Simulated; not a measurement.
# CH4FInSe: a few steps of dynamics

Aim: follow CH4FInSe for 30 steps with a Nosé-Hoover thermostat (1000 K) and see how far bonds stretch and how energy moves between motion and potential.

The runs use an electronic-structure code, Gaussian basis; revPBE/def2-SVP with D4 dispersion.

## (1) Structure used throughout

The structure was relaxed beforehand with PBE0-D4 in a triple-zeta def2 set. In takes the def2 core potential; no spin-orbit term is included.

SMILES `C[Se][InH][F]`, 8 atoms, charge 0, spin multiplicity 1.

Atoms are counted from 1 here; the program's logs count them from 0.

Bond lengths: C1–Se2 1.967 Å, C1–H5 1.088 Å, C1–H6 1.088 Å, C1–H7 1.088 Å, Se2–In3 2.466 Å, In3–F4 1.967 Å, In3–H8 1.697 Å. Angles: Se2–C1–H5 107.7°, Se2–C1–H6 107.7°, Se2–C1–H7 110.3°, H5–C1–H6 110.3°, H5–C1–H7 110.3°, H6–C1–H7 110.3°, C1–Se2–In3 97.6°, Se2–In3–F4 106.5°, Se2–In3–H8 138.0°, F4–In3–H8 115.5°.

## (2) The run

Input file in.yaml:

```yaml
crystal:
  periodic: [false, false, false]
  atoms:
    - {symbol: C, position_ang: [-0.524820, 1.295277, -0.453094]}
    - {symbol: Se, position_ang: [-0.556288, 0.528608, 1.358248]}
    - {symbol: In, position_ang: [0.584360, -1.594339, 0.834880]}
    - {symbol: F, position_ang: [0.990316, -1.550169, -1.088767]}
    - {symbol: H, position_ang: [-1.554303, 1.471244, -0.756465]}
    - {symbol: H, position_ang: [0.021044, 2.234749, -0.405892]}
    - {symbol: H, position_ang: [-0.039000, 0.609991, -1.143873]}
    - {symbol: H, position_ang: [1.078711, -2.995361, 1.654953]}
basis:
  gaussian: {orbitals: def2-SVP}
magnetization: {spin_polarized: true, initial_magnetization: 0}
hamiltonian: {xc: {name: revPBE}, dispersion: d4}
md: {timestep: 0.5 fs, n_steps: 30, ensemble: nvt_nose_hoover, temperature: 1000, initial_velocities: maxwell_boltzmann, seed: 883}
```

The run is started by

```sh
$ dft run in.yaml --threads 4 --pin off --events-out ev --progress --plain --max-ram 10444MiB
```

Standard output:

```text
Functional definition: revPBE
  name "revPBE"
  cite "Zhang & Yang, Phys. Rev. Lett. 80, 890 (1998) doi:10.1103/PhysRevLett.80.890"
  cite "Perdew, Burke & Ernzerhof, Phys. Rev. Lett. 77, 3865 (1996) doi:10.1103/PhysRevLett.77.3865"
  parameter kappa = 1.245
  parameter beta = 0.06672455060314922
  exchange = pbe_x(kappa = kappa, mu = beta*pi^2/3)
  correlation = pbe_c(beta = beta)
1200 factors; their error is unknown
mean field evaluation 1: about -74319.2351 eV, gradient 4.4e1 eV
mean field evaluation 2: about -74198.0476 eV, gradient 1.7e2 eV
mean field evaluation 4: about -74326.6696 eV, gradient 1.7e1 eV
mean field evaluation 8: about -74327.7627 eV, gradient 8.8e-2 eV
mean field evaluation 16: about -74327.6406 eV, gradient 2.5e-5 eV
mean field -74327.64064244 eV, -2731.4904125252 hartree, gradient 2.5e-5 eV, S^2 0.000000; 0 other end points of the search recorded, 0 dependent functions left out
the calculation of the forces begins
reference -74327.64069912 eV, -2731.4904146084 hartree; 37, 37 occupied and 69, 69 virtual orbitals, 1200 factors
md step     0: t =     0.00 fs  T =  1000.0 K  F+E_penalty+E_count = -74328.09121441 eV  E_kin = 0.775560 eV  conserved = -74327.31565442 eV  (30 SCF iters)
these checks for a lower state are left out or cut short: starts, cluster_reference, orbital_swaps, neighbouring_geometries, increment
1200 factors; their error is unknown
mean field -74327.61893362 eV, -2731.4896147410 hartree, gradient 2.3e-5 eV, S^2 0.000000; 0 other end points of the search recorded, 0 dependent functions left out
the calculation of the forces begins
reference -74327.61899031 eV, -2731.4896168242 hartree; 37, 37 occupied and 69, 69 virtual orbitals, 1200 factors
md step     1: t =     0.50 fs  T =   971.9 K  F+E_penalty+E_count = -74328.06890277 eV  E_kin = 0.753772 eV  conserved = -74327.31513107 eV  (31 SCF iters, 3 dispersion substeps)
these checks for a lower state are left out or cut short: starts, cluster_reference, orbital_swaps, neighbouring_geometries, increment
1200 factors; their error is unknown
mean field -74327.58245392 eV, -2731.4882741368 hartree, gradient 2.2e-5 eV, S^2 0.000000; 0 other end points of the search recorded, 0 dependent functions left out
the calculation of the forces begins
reference -74327.58251060 eV, -2731.4882762198 hartree; 37, 37 occupied and 69, 69 virtual orbitals, 1200 factors
md step     2: t =     1.00 fs  T =   925.1 K  F+E_penalty+E_count = -74328.03174727 eV  E_kin = 0.717440 eV  conserved = -74327.31430839 eV  (31 SCF iters, 3 dispersion substeps)
[... from here on, the SCF cycles and remarks between the steps are left out ...]
md step     3: t =     1.50 fs  T =   875.9 K  F+E_penalty+E_count = -74327.99283797 eV  E_kin = 0.679330 eV  conserved = -74327.31351272 eV  (31 SCF iters, 3 dispersion substeps)
md step     4: t =     2.00 fs  T =   840.0 K  F+E_penalty+E_count = -74327.96461143 eV  E_kin = 0.651480 eV  conserved = -74327.31314399 eV  (32 SCF iters, 3 dispersion substeps)
md step     5: t =     2.50 fs  T =   824.6 K  F+E_penalty+E_count = -74327.95286573 eV  E_kin = 0.639494 eV  conserved = -74327.31339726 eV  (32 SCF iters, 3 dispersion substeps)
md step     6: t =     3.00 fs  T =   825.0 K  F+E_penalty+E_count = -74327.95389612 eV  E_kin = 0.639851 eV  conserved = -74327.31408852 eV  (32 SCF iters, 3 dispersion substeps)
md step     7: t =     3.50 fs  T =   828.4 K  F+E_penalty+E_count = -74327.95718054 eV  E_kin = 0.642455 eV  conserved = -74327.31479208 eV  (32 SCF iters, 3 dispersion substeps)
md step     8: t =     4.00 fs  T =   820.9 K  F+E_penalty+E_count = -74327.95167898 eV  E_kin = 0.636624 eV  conserved = -74327.31515139 eV  (32 SCF iters, 3 dispersion substeps)
md step     9: t =     4.50 fs  T =   794.8 K  F+E_penalty+E_count = -74327.93131492 eV  E_kin = 0.616386 eV  conserved = -74327.31505938 eV  (32 SCF iters, 3 dispersion substeps)
md step    10: t =     5.00 fs  T =   750.9 K  F+E_penalty+E_count = -74327.89684716 eV  E_kin = 0.582389 eV  conserved = -74327.31462782 eV  (32 SCF iters, 3 dispersion substeps)
md step    11: t =     5.50 fs  T =   697.0 K  F+E_penalty+E_count = -74327.85442107 eV  E_kin = 0.540583 eV  conserved = -74327.31405120 eV  (33 SCF iters, 3 dispersion substeps)
md step    12: t =     6.00 fs  T =   644.0 K  F+E_penalty+E_count = -74327.81268479 eV  E_kin = 0.499442 eV  conserved = -74327.31350386 eV  (32 SCF iters, 3 dispersion substeps)
md step    13: t =     6.50 fs  T =   602.5 K  F+E_penalty+E_count = -74327.78006356 eV  E_kin = 0.467278 eV  conserved = -74327.31309952 eV  (33 SCF iters, 3 dispersion substeps)
md step    14: t =     7.00 fs  T =   580.7 K  F+E_penalty+E_count = -74327.76289004 eV  E_kin = 0.450370 eV  conserved = -74327.31289393 eV  (33 SCF iters, 3 dispersion substeps)
md step    15: t =     7.50 fs  T =   582.8 K  F+E_penalty+E_count = -74327.76442984 eV  E_kin = 0.451970 eV  conserved = -74327.31290177 eV  (33 SCF iters, 3 dispersion substeps)
md step    16: t =     8.00 fs  T =   608.6 K  F+E_penalty+E_count = -74327.78459230 eV  E_kin = 0.472005 eV  conserved = -74327.31310886 eV  (33 SCF iters, 3 dispersion substeps)
md step    17: t =     8.50 fs  T =   654.1 K  F+E_penalty+E_count = -74327.82012967 eV  E_kin = 0.507265 eV  conserved = -74327.31347980 eV  (33 SCF iters, 3 dispersion substeps)
md step    18: t =     9.00 fs  T =   711.7 K  F+E_penalty+E_count = -74327.86521081 eV  E_kin = 0.551978 eV  conserved = -74327.31395848 eV  (33 SCF iters, 3 dispersion substeps)
md step    19: t =     9.50 fs  T =   772.0 K  F+E_penalty+E_count = -74327.91233776 eV  E_kin = 0.598723 eV  conserved = -74327.31446923 eV  (33 SCF iters, 3 dispersion substeps)
md step    20: t =    10.00 fs  T =   824.8 K  F+E_penalty+E_count = -74327.95357319 eV  E_kin = 0.639651 eV  conserved = -74327.31492150 eV  (33 SCF iters, 3 dispersion substeps)
md step    21: t =    10.50 fs  T =   861.2 K  F+E_penalty+E_count = -74327.98198716 eV  E_kin = 0.667926 eV  conserved = -74327.31522011 eV  (33 SCF iters, 3 dispersion substeps)
md step    22: t =    11.00 fs  T =   875.7 K  F+E_penalty+E_count = -74327.99314650 eV  E_kin = 0.679194 eV  conserved = -74327.31528038 eV  (32 SCF iters, 3 dispersion substeps)
md step    23: t =    11.50 fs  T =   867.6 K  F+E_penalty+E_count = -74327.98639155 eV  E_kin = 0.672842 eV  conserved = -74327.31505223 eV  (33 SCF iters, 3 dispersion substeps)
md step    24: t =    12.00 fs  T =   841.5 K  F+E_penalty+E_count = -74327.96550246 eV  E_kin = 0.652615 eV  conserved = -74327.31456471 eV  (32 SCF iters, 3 dispersion substeps)
md step    25: t =    12.50 fs  T =   807.1 K  F+E_penalty+E_count = -74327.93811140 eV  E_kin = 0.625990 eV  conserved = -74327.31397280 eV  (32 SCF iters, 3 dispersion substeps)
md step    26: t =    13.00 fs  T =   775.9 K  F+E_penalty+E_count = -74327.91324631 eV  E_kin = 0.601728 eV  conserved = -74327.31354296 eV  (33 SCF iters, 3 dispersion substeps)
md step    27: t =    13.50 fs  T =   755.6 K  F+E_penalty+E_count = -74327.89734831 eV  E_kin = 0.586036 eV  conserved = -74327.31351148 eV  (32 SCF iters, 3 dispersion substeps)
md step    28: t =    14.00 fs  T =   747.0 K  F+E_penalty+E_count = -74327.89084436 eV  E_kin = 0.579325 eV  conserved = -74327.31389650 eV  (33 SCF iters, 3 dispersion substeps)
md step    29: t =    14.50 fs  T =   742.7 K  F+E_penalty+E_count = -74327.88792272 eV  E_kin = 0.576028 eV  conserved = -74327.31445629 eV  (33 SCF iters, 3 dispersion substeps)
these checks for a lower state are left out or cut short: starts, cluster_reference, orbital_swaps, neighbouring_geometries, increment
1200 factors; their error is unknown
mean field -74327.44777306 eV, -2731.4833247065 hartree, gradient 1.1e-5 eV, S^2 0.000000; 0 other end points of the search recorded, 0 dependent functions left out
the calculation of the forces begins
reference -74327.44783004 eV, -2731.4833268003 hartree; 37, 37 occupied and 69, 69 virtual orbitals, 1200 factors
1200 factors; their error is unknown
mean field evaluation 256: about -74327.5126 eV, gradient 2.8e0 eV
mean field -74327.44777306 eV, -2731.4833247064 hartree, gradient 1.1e-5 eV, S^2 0.000000; 1 other end points of the search recorded, 0 dependent functions left out
the calculation of the forces begins
reference -74327.44783004 eV, -2731.4833268003 hartree; 37, 37 occupied and 69, 69 virtual orbitals, 1200 factors
md step    30: t =    15.00 fs  T =   732.3 K  F+E_penalty+E_count = -74327.88005654 eV  E_kin = 0.567944 eV  conserved = -74327.31486413 eV  (33 SCF iters, 3 dispersion substeps)
Total energy: -74327.88011351 eV, -2731.4992129250 hartree
Atom 0 at    -0.547705     1.410920    -0.478234 Å, force    -0.247157    -1.543075     0.292522 eV/Å
Atom 1 at    -0.606443     0.583817     1.388425 Å, force     0.113587    -0.198574    -0.587161 eV/Å
Atom 2 at     0.617590    -1.629268     0.833630 Å, force    -0.425542     0.834046    -1.102838 eV/Å
Atom 3 at     1.020082    -1.647087    -1.191285 Å, force    -0.165027     0.075900     0.995509 eV/Å
Atom 4 at    -1.550143     1.816768    -0.755608 Å, force     0.601953     0.240881     0.271920 eV/Å
Atom 5 at     0.343286     2.012386    -0.459001 Å, force     0.269314     1.458336     0.029648 eV/Å
Atom 6 at    -0.245181     0.622831    -1.184360 Å, force    -0.360725    -0.441428    -0.133342 eV/Å
Atom 7 at     0.814336    -3.029343     1.757678 Å, force     0.213597    -0.426085     0.233740 eV/Å
Dipole moment:     0.006547     0.011873     0.287821 e Å
```

Wall time 64 s (4 threads of Arm Neoverse V1, shared host).

## (3) Frames and traces

One row in 2; energies are counted from the first frame:

| time (fs) | T (K) | potential (meV) | conserved (meV) | C1–H6 (Å) |
| --- | --- | --- | --- | --- |
| 0.0 | 1000 | 0.0 | 0.00 | 1.088 |
| 1.0 | 925 | 59.5 | 1.35 | 1.052 |
| 2.0 | 840 | 126.6 | 2.51 | 1.036 |
| 3.0 | 825 | 137.3 | 1.56 | 1.048 |
| 4.0 | 821 | 139.5 | 0.50 | 1.082 |
| 5.0 | 751 | 194.4 | 1.03 | 1.126 |
| 6.0 | 644 | 278.5 | 2.15 | 1.165 |
| 7.0 | 581 | 328.3 | 2.76 | 1.189 |
| 8.0 | 609 | 306.6 | 2.55 | 1.195 |
| 9.0 | 712 | 226.0 | 1.70 | 1.180 |
| 10.0 | 825 | 137.6 | 0.73 | 1.149 |
| 11.0 | 876 | 98.1 | 0.37 | 1.108 |
| 12.0 | 841 | 125.7 | 1.09 | 1.069 |
| 13.0 | 776 | 178.0 | 2.11 | 1.047 |
| 14.0 | 747 | 200.4 | 1.76 | 1.049 |
| 15.0 | 732 | 211.2 | 0.79 | 1.075 |

Positions (Å) and forces (eV/Å) at 15.0 fs:

```xyz
8

C    -0.548    1.411   -0.478   -0.247   -1.543    0.293
Se   -0.606    0.584    1.388    0.114   -0.199   -0.587
In    0.618   -1.629    0.834   -0.426    0.834   -1.103
F     1.020   -1.647   -1.191   -0.165    0.076    0.996
H    -1.550    1.817   -0.756    0.602    0.241    0.272
H     0.343    2.012   -0.459    0.269    1.458    0.030
H    -0.245    0.623   -1.184   -0.361   -0.441   -0.133
H     0.814   -3.029    1.758    0.214   -0.426    0.234
```

## (4) Results

| quantity | value |
| --- | --- |
| length | 30 steps of 0.5 fs |
| temperature, first and last frame | 1000, 732 K |
| temperature, second half | mean 760 K, from 583 to 876 K |
| swing of the potential | 328 meV |
| largest change of the conserved energy | 2.76 meV |
| range of C1–H6 | 1.036 to 1.195 Å |

In words: From 1000 K at the start the temperature swings between 581 and 1000 K: with 8 atoms it has no steady value yet; energy flows between kinetic and potential parts, and any thermostat adds or takes heat. The conserved energy moves by 2.76 meV, 0.8 % of the potential's swing, so the step is short enough for this stretch. C1–H6 swings most, by 0.16 Å; no bond breaks. A run of 15 fs gives no averages.
